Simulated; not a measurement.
**ZrAl3: element swaps in one structure**

Program: an electronic-structure code. Level of theory: DFT PBEsol, scalar-relativistic, plane waves, PAW. These are calculated values, not measurements.

## Step 1: The structure to begin with

Symmetry: I4/mmm, No. 139, tetragonal system. The conventional cell has a = 3.930 Å, b = 3.930 Å, c = 8.946 Å, α = 90.00°, β = 90.00°, γ = 90.00°. Zr (site symmetry 4/mmm) is surrounded by 12 Al at 2.78 to 2.98 Å. Around Al (site symmetry 4/mmm) lie 4 Zr at 2.78 Å and 8 Al at 2.98 Å. Around Al (site symmetry -4m2) lie 8 Al at 2.78 to 2.98 Å and 4 Zr at 2.98 Å.

Coordinates:

```xyz
4
Lattice="-1.9650 1.9650 4.4731 1.9650 -1.9650 4.4731 1.9650 1.9650 -4.4731" Properties=species:S:1:pos:R:3 pbc="T T T"
Zr    0.0000    0.0000    0.0000
Al    0.0000    0.0000    4.4731
Al    0.0000    1.9650    2.2366
Al    1.9650    0.0000    2.2366
```

It goes back to a database entry, which need not be the stable form.

This cell was relaxed beforehand with the same method: volume 17.27 Å³/atom, gap on the mesh none (metal).

## Step 2: Swap Al → V

Atoms that may carry a moment start with parallel spins.

## Step 3: Probe: one point on a coarse mesh (ZrV3)

The input, input.yaml:

```yaml
crystal:
  lattice:
    - [-2.1981721531, 2.1981721531, 5.0039178107]
    - [2.1981721531, -2.1981721531, 5.0039178107]
    - [2.1981721531, 2.1981721531, -5.0039178107]
  atoms:
    - { symbol: Zr, position: [0.0, 0.0, 0.0] }
    - { symbol: V, position: [0.5, 0.5, 0.0], spin: 2.0 }
    - { symbol: V, position: [0.75, 0.25, 0.5], spin: 2.0 }
    - { symbol: V, position: [0.25, 0.75, 0.5], spin: 2.0 }
basis:
  ecutwfc: 420
kpoints:
  mp_grid: { grid: [6, 6, 6] }
hamiltonian:
  xc: pbesol
scf:
  occupations: { method: gaussian, width: 0.1 }
  lower_state_search: "off"
output:
  forces: true
  stress: true
  eigenvalues: true
  populations: true
magnetization:
  spin_polarized: true
```

Command:

```console
$ dft run input.yaml --threads 1 --pin off --max-ram 2560MiB --backend cpu --events-out ev --progress --plain --runs-dir out
```

What time and memory should one allow on 1 thread of Arm Neoverse V2, shared host?

About 25 s, with a peak of 0.47 GiB.
